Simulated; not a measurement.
Geometry optimisation, DFT PBE, scalar-relativistic, plane waves, PAW.

input.yaml

```yaml
crystal:
  lattice:
    - [6.561, 0.0, 0.0]
    - [0.0, 6.561, 0.0]
    - [0.0, 0.0, 6.561]
  atoms:
    - { symbol: Li, position: [0.25, 0.25, 0.25] }
    - { symbol: Li, position: [0.75, 0.75, 0.75] }
    - { symbol: Li, position: [0.5, 0.5, 0.5] }
    - { symbol: Hg, position: [0.0, 0.0, 0.0] }
    - { symbol: Li, position: [0.75, 0.75, 0.25] }
    - { symbol: Li, position: [0.25, 0.25, 0.75] }
    - { symbol: Li, position: [0.0, 0.0, 0.5] }
    - { symbol: Hg, position: [0.5, 0.5, 0.0] }
    - { symbol: Li, position: [0.75, 0.25, 0.75] }
    - { symbol: Li, position: [0.25, 0.75, 0.25] }
    - { symbol: Li, position: [0.0, 0.5, 0.0] }
    - { symbol: Hg, position: [0.5, 0.0, 0.5] }
    - { symbol: Li, position: [0.25, 0.75, 0.75] }
    - { symbol: Li, position: [0.75, 0.25, 0.25] }
    - { symbol: Li, position: [0.5, 0.0, 0.0] }
    - { symbol: Hg, position: [0.0, 0.5, 0.5] }
    - { symbol: Cu, position: [0.1304972, -0.0056548, 0.7511019] }
basis:
  ecutwfc: 420.0
kpoints:
  mp_grid: { grid: [3, 3, 3] }
hamiltonian:
  xc: pbe
scf:
  occupations: { method: gaussian, width: 0.15 }
  lower_state_search: "off"
relax:
  f_tol: 0.03
  max_steps: 60
  adjacent_minimum: "off"
output:
  write_density: true
  write_potential: true
  elf: true
  volumetric_format: npy
```

Launched with:

```bash
$ dft run input.yaml --threads 4 --pin off --max-ram 10240MiB --backend cpu --events-out ev --progress --plain --runs-dir out
```

Q: Where does it end, and by what steps?

A: The run converged. The force dipped under the threshold on the way, but the program's further checks kept it going. Limits of this set-up: coarse k mesh, a small cell, in which the defect meets its images. After 11 steps the energy has fallen by 6.339 eV; Li7 moved furthest, 1.00 Å. The start is strongly strained (largest force component 19 eV/Å), so its close contacts needn't be bonds. Parted: Li6–Li7 (2.84 → 4.20 Å), Li7–Li13 (2.84 → 3.62 Å). Joined: Li1–Cu17 (3.76 → 2.79 Å).

| step | energy less start (eV) | largest force component (eV/Å) | accepted |
| --- | --- | --- | --- |
| 0 | 0.0000 | 18.820 | yes |
| 1 | -3.8552 | 4.271 | yes |
| 2 | -5.2793 | 2.070 | yes |
| 3 | -6.0867 | 0.650 | yes |
| 4 | -6.2600 | 0.272 | yes |
| 5 | -6.3167 | 0.062 | yes |
| 6 | -6.3322 | 0.029 | yes |
| 7 | -6.3273 | 0.102 | no |
| 8 | -6.3352 | 0.050 | yes |
| 9 | -6.3377 | 0.008 | yes |
| 10 | -6.3382 | 0.011 | yes |
| 11 | -6.3393 | 0.030 | yes |

```xyz
17
Lattice="6.5610 0.0000 0.0000 0.0000 6.5610 0.0000 0.0000 0.0000 6.5610" Properties=species:S:1:pos:R:3
Li 1.616 1.585 1.899
Li 5.028 4.947 5.058
Li 3.493 3.302 3.347
Hg 0.071 -0.010 0.146
Li 4.585 4.889 1.360
Li 1.712 2.066 5.041
Li -0.610 -0.545 2.710
Hg 3.338 3.129 0.096
Li 5.136 1.583 4.943
Li 1.732 4.942 1.792
Li 0.013 3.311 0.254
Hg 3.377 -0.007 3.398
Li 1.793 4.768 5.113
Li 4.940 1.627 1.706
Li 3.153 0.203 -0.076
Hg -0.010 3.349 3.318
Cu 0.855 0.189 4.188
```

Whether the end is a true minimum wasn't checked by a vibrational analysis.

The run took 45 s on 4 threads of Intel(R) Xeon(R) 6975P-C (Granite Rapids), on a shared host, peak memory 1.1 GiB.
